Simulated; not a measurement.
# Mn3Al (Fm-3m): from the first guess to the electronic structure

What volume does Mn3Al (Fm-3m) take, and is it a metal or an insulator at this level? The pressure is brought towards zero step by step, and the electronic structure follows.

Method: DFT PBE, scalar-relativistic, plane waves, PAW.

These runs use a low cutoff (300 eV) and a coarse mesh on purpose, to show what cheap settings give: their numbers aren't properties of the material.

### Step 1. The starting structure

Symmetry: Fm-3m, No. 225, cubic system. The conventional cell has a = 5.716 Å, b = 5.716 Å, c = 5.716 Å, α = 90.00°, β = 90.00°, γ = 90.00°. Mn (site symmetry -43m) has 4 Al at 2.48 Å and 4 Mn at 2.48 Å as nearest neighbours. Around Mn (site symmetry m-3m) lie 8 Mn at 2.48 Å. Around Al (site symmetry m-3m) lie 8 Mn at 2.48 Å.

As a file:

```cif
data_structure
_symmetry_space_group_name_H-M 'P 1'
_symmetry_Int_Tables_number 1
_cell_length_a 4.0419
_cell_length_b 4.0419
_cell_length_c 4.0419
_cell_angle_alpha 60.000
_cell_angle_beta 60.000
_cell_angle_gamma 60.000
_cell_volume 46.69
loop_
_atom_site_label
_atom_site_type_symbol
_atom_site_fract_x
_atom_site_fract_y
_atom_site_fract_z
_atom_site_occupancy
Mn1 Mn 0.75000 0.75000 0.75000 1
Mn2 Mn 0.25000 0.25000 0.25000 1
Mn3 Mn 0.00000 0.00000 0.00000 1
Al1 Al 0.50000 0.50000 0.50000 1
```

The moments start at Mn 3.50 μB.

### Step 2. The first run

The input, input.yaml:

```yaml
crystal:
  lattice:
    - [0.0, 2.858028, 2.858028]
    - [2.858028, 0.0, 2.858028]
    - [2.858028, 2.858028, 0.0]
  atoms:
    - { symbol: Mn, position: [0.75, 0.75, 0.75], spin: 3.5 }
    - { symbol: Mn, position: [0.25, 0.25, 0.25], spin: 3.5 }
    - { symbol: Mn, position: [0.0, 0.0, 0.0], spin: 3.5 }
    - { symbol: Al, position: [0.5, 0.5, 0.5] }
basis:
  ecutwfc: 300
  ecutrho_ratio: 4
kpoints:
  mp_grid: { grid: [6, 6, 6] }
hamiltonian:
  xc: pbe
scf:
  occupations: { method: gaussian, width: 0.05 }
output:
  forces: true
  stress: true
  eigenvalues: true
  populations: true
magnetization:
  spin_polarized: true
```

Launch:

```console
dft run input.yaml --threads 1 --pin off --max-ram 2560MiB --backend cpu --events-out ev --progress --plain --runs-dir out
```

Standard output, cut to the lines that bear on the results:

```text
Warning: basis.ecutwfc = 300 eV is below the records' recommended 420 eV, and the density's cutoff is lower with it unless basis.ecutrho_ratio is high enough to keep the records' density cutoff: compare with a run at a higher cutoff
Warning: basis.ecutrho_ratio = 4 (ecutrho = 1200 eV) is below the records' recommended 1680 eV
Warning: RAYON_NUM_THREADS=1 ignored (pool sized by the plan → 1); use --threads N
[...]
Pseudopotentials: kind: paw
Pseudopotential: Mn, paw, valence charge 15, recommended cutoff 420 eV (normal), Mn.paw
Pseudopotential: Al, paw, valence charge 3, recommended cutoff 420 eV (normal), Al.paw
Functional definition: PBE
[...]
Crystal: 4 atoms, lattice volume = 46.691 Å³
Basis set: ecut = 300 eV, 537 PW (Γ), exchange–correlation on 48×48×48 points (8 copies of the dense FFT grid, shifted against one another)
Bands: 36, of which v1, the nominal top of the filled ones, is band 24 counted from 1 (23 counted from 0)
Symmetry: 48 space group operations
Space group: Fm-3m (ITA 225), of the structure as read, at distance tolerance 3.6e-5 Å
Magnetic group: BNS 225.116 (UNI 1618), of the structure as read, at distance tolerance 3.6e-5 Å
k-points: 16 of 216
[...]
Starting moments: Σ|m| = 10.5 μB on 3 of 4 sites
[...]
SCF iter   1: F=—  HF=-12238.423894 eV  |F-HF|=—  |Δ(HF+E_count)|=         —  Δρ=3.01e-1 (↑3.01e-1 ↓1.75e-1)  dr2=7.34e0  dr2_m=2.37e1  M=2.192 μB ∫|m|=2.390 μB  β_m=0.30  ethr=3.10e-3  ⟨swp⟩=5.2  Hψ=3977  notcnv=0  defer=2
[...]
spin=Collinear: Kerker preconditioning applied to the charge; magnetization (m = ρ↑ − ρ↓) channel mixes plain (no charge-response kernel on spin).
[...]
SCF iter  13: F=-12233.707967 eV  HF=-12233.707967 eV  |F-HF|=1.88e-8  |Δ(HF+E_count)|=  4.13e-10  Δρ=3.46e-6 (↑3.46e-6 ↓2.71e-6)  dr2=1.97e-8  dr2_m=2.49e-10  M=3.285 μB ∫|m|=3.415 μB  ethr=2.63e-11  ⟨swp⟩=6.9  Hψ=4217  notcnv=0
[...]
SCF converged after 13 iterations
Magnetization: 3.2854 μB (25.6427 up, 22.3573 down)
Absolute magnetization: 3.4263 μB (∫|ρ↑−ρ↓|, with the PAW one-centre terms)
Spin contamination: 0.0643 ħ² per cell (⟨S²⟩ above its minimum at these occupations)
Per-site moments (μB) at R_I (Å): [(1.1276391435255546, 1.020989001749983), (1.127639143525554, 1.0209890017499832), (0.9684029422817075, 1.0209890017499832), (-0.01954499790960592, 1.020989001749983)]
Free energy (F): -12233.707967 eV
[...]
E sigma→0 (E₀):  -12233.704091 eV
Entropy (-TS):   -0.007753 eV (-1.938 meV/atom)
Fermi energy:    16.583604 eV
[...]
--- Forces (eV/Å), atoms counted from 1 ---
  atom   1  Mn    -0.00000000     0.00000000     0.00000000
  atom   2  Mn     0.00000000    -0.00000000     0.00000000
  atom   3  Mn    -0.00000000    -0.00000000     0.00000000
  atom   4  Al    -0.00000000     0.00000000     0.00000000
[...]
--- Stress (GPa, compression-positive) ---
        2.024617       0.000000      -0.000000
        0.000000       2.024617       0.000000
        0.000000      -0.000000       2.024617
  P = ⅓ Tr σ = 2.0246 GPa (20.246 kbar)
--- Band table (eV; the first three rows and the last of 32) ---
[...]
--- Löwdin populations: 4 sites ---
  site symbol       q [e]    m [muB]
     0     Mn     14.6456     1.2124
     1     Mn     14.6456     1.2124
     2     Mn     14.5610     0.9852
     3     Al      3.6929    -0.1042
  spilling = 0.009479 (of n_electrons = 48.000000)
```

Wall time 6.6 s (1 thread of Arm Neoverse V1, shared host); peak memory 0.34 GiB.

In short: volume 11.673 Å³/atom, pressure 2.02 GPa, no gap, moments in the atoms' spheres Mn 1.13, 0.97 μB.

### Step 3. Volume 11.830 Å³/atom

The input, input.yaml:

```yaml
crystal:
  lattice:
    - [0.0, 2.8708292703, 2.8708292703]
    - [2.8708292703, 0.0, 2.8708292703]
    - [2.8708292703, 2.8708292703, 0.0]
  atoms:
    - { symbol: Mn, position: [0.75, 0.75, 0.75], spin: 1.24 }
    - { symbol: Mn, position: [0.25, 0.25, 0.25], spin: 1.24 }
    - { symbol: Mn, position: [0.0, 0.0, 0.0], spin: 1.07 }
    - { symbol: Al, position: [0.5, 0.5, 0.5] }
basis:
  ecutwfc: 300
  ecutrho_ratio: 4
kpoints:
  mp_grid: { grid: [6, 6, 6] }
hamiltonian:
  xc: pbe
scf:
  occupations: { method: gaussian, width: 0.05 }
output:
  forces: true
  stress: true
  eigenvalues: true
  populations: true
magnetization:
  spin_polarized: true
```

Launch:

```console
dft run input.yaml --threads 1 --pin off --max-ram 2560MiB --backend cpu --events-out ev --progress --plain --runs-dir out
```

Standard output, cut to the lines that bear on the results:

```text
Warning: basis.ecutwfc = 300 eV is below the records' recommended 420 eV, and the density's cutoff is lower with it unless basis.ecutrho_ratio is high enough to keep the records' density cutoff: compare with a run at a higher cutoff
Warning: basis.ecutrho_ratio = 4 (ecutrho = 1200 eV) is below the records' recommended 1680 eV
Warning: RAYON_NUM_THREADS=1 ignored (pool sized by the plan → 1); use --threads N
[...]
Pseudopotentials: kind: paw
Pseudopotential: Mn, paw, valence charge 15, recommended cutoff 420 eV (normal), Mn.paw
Pseudopotential: Al, paw, valence charge 3, recommended cutoff 420 eV (normal), Al.paw
Functional definition: PBE
[...]
Crystal: 4 atoms, lattice volume = 47.321 Å³
Basis set: ecut = 300 eV, 537 PW (Γ), exchange–correlation on 48×48×48 points (8 copies of the dense FFT grid, shifted against one another)
Bands: 31, of which v1, the nominal top of the filled ones, is band 24 counted from 1 (23 counted from 0)
Symmetry: 48 space group operations
Space group: Fm-3m (ITA 225), of the structure as read, at distance tolerance 3.6e-5 Å
[...]
Spin contamination: 0.0687 ħ² per cell (⟨S²⟩ above its minimum at these occupations)
Per-site moments (μB) at R_I (Å): [(1.1420447174451716, 1.025562069678194), (1.1420447174451709, 1.025562069678194), (0.9713644842878151, 1.025562069678194), (-0.02129444965813878, 1.025562069678194)]
Free energy (F): -12233.691447 eV
[...]
E sigma→0 (E₀):  -12233.687658 eV
Entropy (-TS):   -0.007579 eV (-1.895 meV/atom)
Fermi energy:    16.308379 eV
[...]
--- Forces (eV/Å), atoms counted from 1 ---
  atom   1  Mn     0.00000000     0.00000000     0.00000000
  atom   2  Mn     0.00000000    -0.00000000     0.00000000
  atom   3  Mn    -0.00000000    -0.00000000     0.00000000
  atom   4  Al    -0.00000000    -0.00000000     0.00000000
[...]
--- Stress (GPa, compression-positive) ---
       -0.589172      -0.000000       0.000000
       -0.000000      -0.589172       0.000000
       -0.000000      -0.000000      -0.589172
  P = ⅓ Tr σ = -0.5892 GPa (-5.892 kbar)
--- Band table (eV; the first three rows and the last of 32) ---
[...]
--- Löwdin populations: 4 sites ---
  site symbol       q [e]    m [muB]
     0     Mn     14.6418     1.2266
     1     Mn     14.6418     1.2266
     2     Mn     14.5609     0.9864
     3     Al      3.6997    -0.1066
  spilling = 0.009498 (of n_electrons = 48.000000)
```

Wall time 5.6 s (1 thread of Arm Neoverse V1, shared host); peak memory 0.34 GiB.

Read off: volume 11.830 Å³/atom, pressure -0.59 GPa, metallic, moments in the atoms' spheres Mn 1.14, 0.97 μB.

### Step 4. Next volume: 11.794 Å³/atom

The input, input.yaml:

```yaml
crystal:
  lattice:
    - [0.0, 2.8678705013, 2.8678705013]
    - [2.8678705013, 0.0, 2.8678705013]
    - [2.8678705013, 2.8678705013, 0.0]
  atoms:
    - { symbol: Mn, position: [0.75, 0.75, 0.75], spin: 1.26 }
    - { symbol: Mn, position: [0.25, 0.25, 0.25], spin: 1.26 }
    - { symbol: Mn, position: [0.0, 0.0, 0.0], spin: 1.07 }
    - { symbol: Al, position: [0.5, 0.5, 0.5] }
basis:
  ecutwfc: 300
  ecutrho_ratio: 4
kpoints:
  mp_grid: { grid: [6, 6, 6] }
hamiltonian:
  xc: pbe
scf:
  occupations: { method: gaussian, width: 0.05 }
output:
  forces: true
  stress: true
  eigenvalues: true
  populations: true
magnetization:
  spin_polarized: true
```

Launch:

```console
dft run input.yaml --threads 1 --pin off --max-ram 2560MiB --backend cpu --events-out ev --progress --plain --runs-dir out
```

Standard output, cut to the lines that bear on the results:

```text
Warning: basis.ecutwfc = 300 eV is below the records' recommended 420 eV, and the density's cutoff is lower with it unless basis.ecutrho_ratio is high enough to keep the records' density cutoff: compare with a run at a higher cutoff
Warning: basis.ecutrho_ratio = 4 (ecutrho = 1200 eV) is below the records' recommended 1680 eV
Warning: RAYON_NUM_THREADS=1 ignored (pool sized by the plan → 1); use --threads N
[...]
Pseudopotentials: kind: paw
Pseudopotential: Mn, paw, valence charge 15, recommended cutoff 420 eV (normal), Mn.paw
Pseudopotential: Al, paw, valence charge 3, recommended cutoff 420 eV (normal), Al.paw
Functional definition: PBE
[...]
Crystal: 4 atoms, lattice volume = 47.175 Å³
Basis set: ecut = 300 eV, 537 PW (Γ), exchange–correlation on 48×48×48 points (8 copies of the dense FFT grid, shifted against one another)
Bands: 31, of which v1, the nominal top of the filled ones, is band 24 counted from 1 (23 counted from 0)
Symmetry: 48 space group operations
Space group: Fm-3m (ITA 225), of the structure as read, at distance tolerance 3.6e-5 Å
[...]
Spin contamination: 0.0676 ħ² per cell (⟨S²⟩ above its minimum at these occupations)
Per-site moments (μB) at R_I (Å): [(1.1389021385942104, 1.0245050924170478), (1.1389021385942109, 1.024505092417048), (0.9711236029037411, 1.024505092417048), (-0.020867520625146834, 1.0245050924170478)]
Free energy (F): -12233.699162 eV
[...]
E sigma→0 (E₀):  -12233.695403 eV
Entropy (-TS):   -0.007519 eV (-1.880 meV/atom)
Fermi energy:    16.371320 eV
[...]
--- Forces (eV/Å), atoms counted from 1 ---
  atom   1  Mn    -0.00000000    -0.00000000     0.00000000
  atom   2  Mn     0.00000000     0.00000000    -0.00000000
  atom   3  Mn    -0.00000000     0.00000000    -0.00000000
  atom   4  Al    -0.00000000     0.00000000     0.00000000
[...]
--- Stress (GPa, compression-positive) ---
       -0.031466       0.000000       0.000000
       -0.000000      -0.031466       0.000000
       -0.000000      -0.000000      -0.031466
  P = ⅓ Tr σ = -0.0315 GPa (-0.315 kbar)
--- Band table (eV; the first three rows and the last of 32) ---
[...]
--- Löwdin populations: 4 sites ---
  site symbol       q [e]    m [muB]
     0     Mn     14.6426     1.2235
     1     Mn     14.6426     1.2235
     2     Mn     14.5610     0.9865
     3     Al      3.6982    -0.1059
  spilling = 0.009494 (of n_electrons = 48.000000)
```

Run time: 6 s. Hardware: 1 thread of Arm Neoverse V1, shared host; peak memory 0.34 GiB.

This gives: volume 11.794 Å³/atom, pressure -0.03 GPa, a metal on this mesh, moments in the atoms' spheres Mn 1.14, 0.97 μB.

### Step 5. The way to zero pressure

```csv
step,level,mesh,relaxed,volume (Å³/atom),pressure (GPa)
2,PBE,6×6×6,nothing,11.673,2.02
3,PBE,6×6×6,nothing,11.830,-0.59
4,PBE,6×6×6,nothing,11.794,-0.03
```

How the cell compares, before and after:

| cell as typed | before | after | change |
| --- | --- | --- | --- |
| a (Å) | 4.042 | 4.056 | +0.3 % |
| b (Å) | 4.042 | 4.056 | +0.3 % |
| c (Å) | 4.042 | 4.056 | +0.3 % |
| volume (Å³/atom) | 11.673 | 11.794 | +1.0 % |
| shortest distance (Å) | 2.475 | 2.484 | +0.3 % |
| space group | Fm-3m | Fm-3m | same |

(Continued in part 2 of 2.)
